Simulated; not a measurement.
**MnRu: equation of state with PBEsol**

MnRu:

```
CELL_PARAMETERS angstrom
2.62522 0.00000 0.00000
-1.31261 2.27351 0.00000
0.00000 0.00000 4.06551
ATOMIC_POSITIONS crystal
Ru 0.33333 0.66667 0.00000
Mn 0.66667 0.33333 0.50000
```

The cell comes from a database or a generator and needn't be the stable form of this composition.

| Property | Result |
| --- | --- |
| Program | unnamed code |
| Task | equation of state |
| Functional | PBEsol |
| Potentials or basis | PseudoDojo stringent |
| Cutoff | 1769 eV |
| Density cutoff | 7075 eV |
| k mesh | 12 × 12 × 7 |
| Occupations | fermi-dirac, width 0.05 eV |
| Spin | collinear spin, ferromagnetic start |
| Starting moments | [1.0, 4.0] μB |

| Item | Value |
| --- | --- |
| Equilibrium volume | 11.98 Å³/atom |
| Bulk modulus at fixed shape and positions | 325 GPa |
| Pressure derivative of the bulk modulus | 4.6 |

Energy against volume, from the lowest point:
```tsv
volume (Å³/atom)	energy (meV/atom)
11.404	30.06
11.647	9.19
11.890	0.00
12.132	1.23
12.375	11.75
12.618	30.57
12.860	56.79
```

All runs of the series together: 6.5 min on 2 threads of Intel(R) Xeon(R) Platinum 8259CL CPU @ 2.50GHz (Skylake/Cascade Lake), on a shared host.

Caveat: the cell was scaled at fixed shape and fractional positions, which overstates the stiffness of a crystal with free parameters, most of all of layers and chains.
